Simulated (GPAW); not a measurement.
# CdPbS2 (R-3m) in GPAW: further runs

Aim: see how the results for CdPbS2 move with the level of theory and the settings. Levels: LDA, PBEsol. Tasks: single point.

All numbers are computed with GPAW 26.7.0; they aren't measurements. Logs are shortened: lines on timing, memory, paths and dates and some standing lists are left out, and cuts for length are marked. The log counts tension as positive stress, the text compression.

**1. Starting point**

The structure is trigonal, space group R-3m (No. 166). The conventional cell has a = 4.079 Å, b = 4.079 Å, c = 19.868 Å, α = 90.00°, β = 90.00°, γ = 120.00°. Pb (site symmetry -3m) is surrounded by 6 S at 2.98 Å. Cd (site symmetry -3m) has 6 S at 2.78 Å as nearest neighbours. S (site symmetry 3m) is surrounded by 3 Cd at 2.78 Å and 3 Pb at 2.98 Å.

The cell comes from a database or a generator and needn't be the stable form of this composition.

**2. Single point, LDA**

Contents of run.py:

```python
from ase import Atoms
from ase.dft.bandgap import bandgap
from ase.io import write
from ase.units import GPa
from gpaw import GPAW, PW

atoms = Atoms(['Pb', 'Cd', 'S', 'S'],
              cell=[[2.039287189, 1.1773830075, 6.6225889442],
                    [-2.039287189, 1.1773830075, 6.6225889442],
                    [0.0, -2.3547660151, 6.6225889442]],
              scaled_positions=[[0.5, 0.5, 0.5],
                                [0.0, 0.0, 0.0],
                                [0.258722, 0.258722, 0.258722],
                                [0.741278, 0.741278, 0.741278]],
              pbc=True)

calc = GPAW(mode=PW(450),
            xc='LDA',
            kpts={'size': (6, 6, 6), 'gamma': True},
            occupations={'name': 'fermi-dirac', 'width': 0.05},
            nbands=32,
            maxiter=120,
            txt='gpaw.txt')
atoms.calc = calc
energy = atoms.get_potential_energy()
forces = atoms.get_forces()
stress = atoms.get_stress()
calc.write('gs.gpw')
write('result.traj', atoms)
print(f'Energy: {energy:.6f} eV')
print('Forces (eV/A):')
print(forces.round(4))
print('Stress (GPa):', (stress / GPa).round(3))
print('Fermi level:', round(calc.get_fermi_level(), 4), 'eV')
print(f'Gap: {bandgap(calc)[0]:.4f} eV, direct: {bandgap(calc, direct=True)[0]:.4f} eV')
```

Potentials or basis: the program's PAW data sets (release 1.2.1) made for this functional, pw.

Command:

```bash
$ OMP_NUM_THREADS=1 python run.py
```

gpaw.txt:

```text
__  _  _
 | _ |_)|_||  |
 |__||  | ||/\| - 26.7.0

Input parameters:
  mode=PW(ecut=450.00000000000006),
  kpts=MonkhorstPack(size=(6, 6, 6), gamma=True),
  maxiter=120,
  nbands=32,
  occupations=Occupations(name='fermi-dirac', width=0.05),
  xc=XC(name='LDA')

Diagonalizing LCAO Hamiltonian
Converting LCAO to pw mode

       S

       Pb

       S

       Cd

Atoms  # Å, Bohr magnetons
|   | symbol |         x |         y |         z |    initial magnetic moments |
|---|--------|-----------|-----------|-----------|-----------------------------|
| 0 |     Pb |  0.000000 | -0.000000 |  9.933883 | ( 0.0000,  0.0000,  0.0000) |
| 1 |     Cd |  0.000000 |  0.000000 |  0.000000 | ( 0.0000,  0.0000,  0.0000) |
| 2 |      S | -0.000000 | -0.000000 |  5.140228 | ( 0.0000,  0.0000,  0.0000) |
| 3 |      S |  0.000000 | -0.000000 | 14.727538 | ( 0.0000,  0.0000,  0.0000) |

Unit cell  # Å
| periodic |         x |         y |        z |  lengths |    angles |
|----------|-----------|-----------|----------|----------|-----------|
|      yes |  2.039287 |  1.177383 | 6.622589 | 7.028770 | 33.731992 |
|      yes | -2.039287 |  1.177383 | 6.622589 | 7.028770 | 33.731992 |
|      yes |  0.000000 | -2.354766 | 6.622589 | 7.028770 | 33.731992 |

Number of symmetries: 12
Symmetry operations  # r_c * U_cc + t_c -> r_c
|    | kind |            matrix            |
|----|------|------------------------------|
|  0 |  E   |  1, 0, 0,  0, 1, 0,  0, 0, 1 |
|  1 |  σ   |  1, 0, 0,  0, 0, 1,  0, 1, 0 |
|  2 |  σ   |  0, 1, 0,  1, 0, 0,  0, 0, 1 |
|  3 |  C3  |  0, 1, 0,  0, 0, 1,  1, 0, 0 |
|  4 |  C3  |  0, 0, 1,  1, 0, 0,  0, 1, 0 |
|  5 |  σ   |  0, 0, 1,  0, 1, 0,  1, 0, 0 |
|  6 |  C2  |  0, 0,-1,  0,-1, 0, -1, 0, 0 |
|  7 |  S6  |  0, 0,-1, -1, 0, 0,  0,-1, 0 |
|  8 |  S6  |  0,-1, 0,  0, 0,-1, -1, 0, 0 |
|  9 |  C2  |  0,-1, 0, -1, 0, 0,  0, 0,-1 |
| 10 |  C2  | -1, 0, 0,  0, 0,-1,  0,-1, 0 |
| 11 |  i   | -1, 0, 0,  0,-1, 0,  0, 0,-1 |

BZ-sampling:
  Number of BZ points: 216
  Number of IBZ points: 32

  Monkhorst-Pack size: [6, 6, 6]
  Monkhorst-Pack shift: [0.08333333333333333, 0.08333333333333333, 0.08333333333333333]

K-points  # in reciprocal-cell coordinates
|     |                                coordinates |     weight |
|-----|--------------------------------------------|------------|
|   0 | (  0.00000000,   0.00000000,   0.00000000) | 0.00462963 |
|   1 | (  0.16666667,   0.00000000,  -0.16666667) | 0.02777778 |
|   2 | (  0.16666667,   0.00000000,   0.00000000) | 0.02777778 |
|   3 | (  0.16666667,   0.16666667,  -0.16666667) | 0.02777778 |
|   4 | (  0.16666667,   0.16666667,   0.00000000) | 0.02777778 |
|   5 | (  0.16666667,   0.16666667,   0.16666667) | 0.00925926 |
|   6 | (  0.33333333,  -0.16666667,  -0.16666667) | 0.02777778 |
|   7 | (  0.33333333,   0.00000000,  -0.33333333) | 0.02777778 |
|   8 | (  0.33333333,   0.00000000,  -0.16666667) | 0.05555556 |
|   9 | (  0.33333333,   0.00000000,   0.00000000) | 0.02777778 |
| ... |                                            |            |
|  31 | (  0.50000000,   0.50000000,   0.50000000) | 0.00462963 |

Plane wave coefficients: 2086
Cutoff: 450.00000000000006 eV

Spin-components: 1 (collinear spins)
Bands:           32
Projectors:      22
Spin-degeneracy: 2
Datatype:        complex128

Parallelization:
  kpt:    1
  domain: 1
  band:   1

Density:
  Valence electrons: 38.0
  Components: 1
  Grid points: [35 35 35]
  Charge: 0.0  # |e|

Potential:
  Grid points: [35 35 35]

species:
  Pb:
    name:    Lead
    Z:       82.0
    valence: 14
    core:    68
    charge:  0.0  # [|e|]
    compensation charges:
      type: gauss
      rc: 0.38  # [Å]
      lmax: 2
    cutoffs:
      filter: 2.36  # [Å]
      core: 2.43  # [Å]
    projectors
    | kind |    occ | energy [eV] | rcut [Å] |
    |------|--------|-------------|----------|
    |   6s |  2.000 |     -12.249 |    1.259 |
    |   6p |  2.000 |      -3.713 |    1.275 |
    |   5d | 10.000 |     -21.326 |    1.217 |
    |    s |        |      14.962 |    1.259 |
    |    p |        |      23.498 |    1.275 |
    |    d |        |       5.885 |    1.217 |

    Using partial waves for Pb as LCAO basis

  Cd:
    name:    Cadmium
    Z:       48.0
    valence: 12
    core:    36
    charge:  0.0  # [|e|]
    compensation charges:
      type: gauss
      rc: 0.38  # [Å]
      lmax: 2
    cutoffs:
      filter: 2.12  # [Å]
      core: 2.62  # [Å]
    projectors
    | kind |    occ | energy [eV] | rcut [Å] |
    |------|--------|-------------|----------|
    |   5s |  2.000 |      -5.950 |    1.191 |
    |   5p |  0.000 |      -1.328 |    1.228 |
    |   4d | 10.000 |     -11.904 |    1.164 |
    |    s |        |      21.261 |    1.191 |
    |    p |        |      25.883 |    1.228 |
    |    d |        |      15.307 |    1.164 |

    Using partial waves for Cd as LCAO basis

  S:
    name:    Sulfur
    Z:       16.0
    valence: 6
    core:    10
    charge:  0.0  # [|e|]
    compensation charges:
      type: gauss
      rc: 0.24  # [Å]
      lmax: 2
    cutoffs:
      filter: 1.77  # [Å]
      core: 1.66  # [Å]
    projectors
    | kind |    occ | energy [eV] | rcut [Å] |
    |------|--------|-------------|----------|
    |   3s |  2.000 |     -17.278 |    0.974 |
    |   3p |  4.000 |      -7.106 |    0.979 |
    |    s |        |       9.933 |    0.974 |
    |    p |        |      20.105 |    0.979 |
    |    d |        |       0.000 |    0.900 |

    Using partial waves for S as LCAO basis

Reference energy: -740656.068169  # eV

eigensolver:
  PPCG
  Converge bands: occupied
  niter=2

density mixing:
  MSR1-Mixer
  Pratt-step length: 0.05
  Maximum mixing coefficient: 0.75
  Old densities: 10
  SVD Regularization: 0.005
  Good broyden scale: 1.0
  Trust region scale: 1.0
  Backstep threshold: 4.0
  History deletion threshold: 6.0
  Fourier metric: weight=20.0, sigma=0.015

occupation numbers:
  Fermi-Dirac:
    width: 0.0500  # eV

poisson solver:
  ecut: 3600.0000000000005  # eV

xc functional:
  name: None

convergence criteria:
- Maximum [total energy] change in last 3 cyles: 0.0005 eV / valence electron
- Maximum integral of absolute [dens]ity change: 0.0001 electrons / valence electron
- Maximum integral of absolute [eigenst]ate change: 4e-08 eV^2 / valence electron
maximum number of iterations: 120

SCF iterations
|iter     | |      energy | eigst |  dens |
|---------|-|-------------|-------|-------|
|iter:   1| |  -18.414913 | -0.32 |       |
|iter:   2| |  -18.192017 | -1.99 | -1.16 |
|iter:   3| |  -17.469852 | -1.47 | -1.21 |
|iter:   4| |  -17.458294 | -3.53 | -1.78 |
|iter:   5| |  -17.456861c| -3.58 | -2.21 |
|iter:   6| |  -17.454696c| -4.27 | -2.53 |
|iter:   7| |  -17.454703c| -6.06 | -3.26 |
|iter:   8| |  -17.454704c| -7.11 | -3.78 |
|iter:   9| |  -17.454704c| -7.78c| -4.62c|

Converged in 9 steps
Energy contributions relative to reference atoms: (reference = -740656.068169)

Energy contributions:
  Kinetic:          21.804222
  Coulomb:         -22.026009
  Zero:              0.133271
  External:          0.000000
  Xc:              -17.366183
  Entropy:          -0.000010
  Spinorbit:         0.000000
  ----------------------------
  Free energy:     -17.454709
  Extrapolated:    -17.454704

dipole moment: (-0.000000, 0.000000, -65.466499)  # |e|*Ang

Fermi level: 5.837
Eigenvalues  # (at kpt = [0.000, 0.000, 0.000])
| band index |      eig [eV] | occ [0-2] |
|------------|---------------|-----------|
|          0 |       -11.096 |     2.000 |
|        ... |               |           |
|         11 |        -2.357 |     2.000 |
|         12 |        -1.990 |     2.000 |
|         13 |         2.832 |     2.000 |
|         14 |         3.827 |     2.000 |
|         15 |         3.963 |     2.000 |
|         16 |         3.963 |     2.000 |
[... 8 lines left out ...]
|         25 |        13.131 |     0.000 |
|         26 |        13.131 |     0.000 |
|        ... |               |           |
|         31 |        15.732 |     0.000 |

Gap: 0.772 eV
Transition (v -> c):
  (s=0, k=31, n=18, [0.50, 0.50, 0.50]) -> (s=0, k=19, n=19, [0.50, 0.00, 0.00])
Direct/indirect transitions are different
Direct gap: 0.933 eV
Transition at: (s=0, k=31, n=18, [0.50, 0.50, 0.50])

Forces  # eV/Ang
|       x |        y |        z |
|---------|----------|----------|
| 0.00000 |  0.00000 |  0.00000 |  # Pb   0
| 0.00000 |  0.00000 |  0.00000 |  # Cd   1
| 0.00000 | -0.00000 |  0.07471 |  # S    2
| 0.00000 |  0.00000 | -0.07471 |  # S    3

Stress tensor  # eV/Ang^3
|         x |        y |         z |
|-----------|----------|-----------|
|  0.041676 | 0.000000 | -0.000000 |
|  0.000000 | 0.041676 |  0.000000 |
| -0.000000 | 0.000000 |  0.040145 |

# Writing to gs.gpw (mode='')
```

It took 89 s on 1 thread of Arm Neoverse V1, shared host; peak memory 0.24 GiB.

What came out:

```
Free energy            : -17.4547 eV
Pressure               : -6.6 GPa
Largest force          : 0.075 eV/Å
Band gap on the k mesh : 0.77 eV, indirect (least direct gap 0.93 eV)
```

Forces on the atoms (eV/Å):
```
Pb   0.000  0.000  0.000
Cd   0.000  0.000  0.000
S    0.000  0.000  0.075
S    0.000  0.000 -0.075
```

Levels at points of the mesh, in eV from the valence-band top:
| k point | band 17 | band 18 | band 19 | band 20 | band 21 | band 22 |
| --- | --- | --- | --- | --- | --- | --- |
| (0.00, 0.00, 0.00) | -1.50 | -0.95 | -0.95 | 1.63 | 3.14 | 3.14 |
| (0.50, 0.00, 0.00) | -2.20 | -1.91 | -1.25 | 0.77 | 3.22 | 4.08 |
| (0.50, 0.50, 0.00) | -2.83 | -0.96 | -0.92 | 1.28 | 3.00 | 3.17 |
| (0.50, 0.50, 0.50) | -1.20 | -1.20 | 0.00 | 0.93 | 3.80 | 3.80 |

Caveat: the cutoff is short for stress and forces, so pressures can be off by a GPa or more; spin-orbit coupling is left out, which as a rule narrows the gap of such compounds by several tenths of an eV; the program warned that so skewed a cell can give wrong results. A k mesh can miss the band edges.

**3. Single point, PBEsol**

run.py, as its differences from that of step 2:

```diff
@@ -4,3 +4,5 @@
 from ase.units import GPa
-from gpaw import GPAW, PW
+from gpaw import GPAW, PW, setup_paths
+
+setup_paths.insert(0, '.')
 
@@ -17,3 +19,3 @@
 calc = GPAW(mode=PW(450),
-            xc='LDA',
+            xc='PBEsol',
             kpts={'size': (6, 6, 6), 'gamma': True},
```

Potentials or basis: PAW data sets generated in the run's folder for this functional, pw.

Command:

```bash
$ gpaw-setup -f PBEsol Cd Pb S
$ OMP_NUM_THREADS=1 python run.py
```

Wall time 1.7 min (1 thread of Arm Neoverse V1, shared host); peak memory 0.24 GiB.

The run converged. Its results:

```yaml
Free_energy: -16.3378 eV
Pressure: -4.5 GPa
Largest_force: 0.043 eV/Å
Band_gap_on_the_k_mesh: 0.85 eV, indirect (least direct gap 0.99 eV)
```

Forces in eV/Å, atoms in the order of the input:
```
Pb   0.000  0.000  0.000
Cd   0.000  0.000  0.000
S    0.000  0.000  0.043
S    0.000  0.000 -0.043
```

Stress tensor (GPa, compression positive):
```
-4.62  0.00  0.00
 0.00 -4.62  0.00
 0.00  0.00 -4.40
```

Levels at points of the mesh, in eV from the valence-band top:
```csv
k point,band 15,band 16,band 17,band 18,band 19,band 20,band 21,band 22,band 23,band 24
"(0.00, 0.00, 0.00)",-1.66,-1.53,-1.53,-0.99,-0.99,1.65,3.19,3.19,3.36,7.36
"(0.50, 0.00, 0.00)",-3.15,-2.96,-2.23,-1.94,-1.26,0.85,3.24,4.13,4.57,5.93
"(0.50, 0.50, 0.00)",-3.50,-2.87,-2.85,-1.00,-0.96,1.30,3.05,3.22,3.55,4.77
"(0.50, 0.50, 0.50)",-1.35,-1.35,-1.24,-1.24,0.00,0.99,3.86,3.86,4.06,5.18
```

Caveat: the cutoff is short for stress and forces, so pressures can be off by a GPa or more; spin-orbit coupling is left out, which as a rule narrows the gap of such compounds by several tenths of an eV; the program warned that so skewed a cell can give wrong results. A k mesh can miss the band edges.
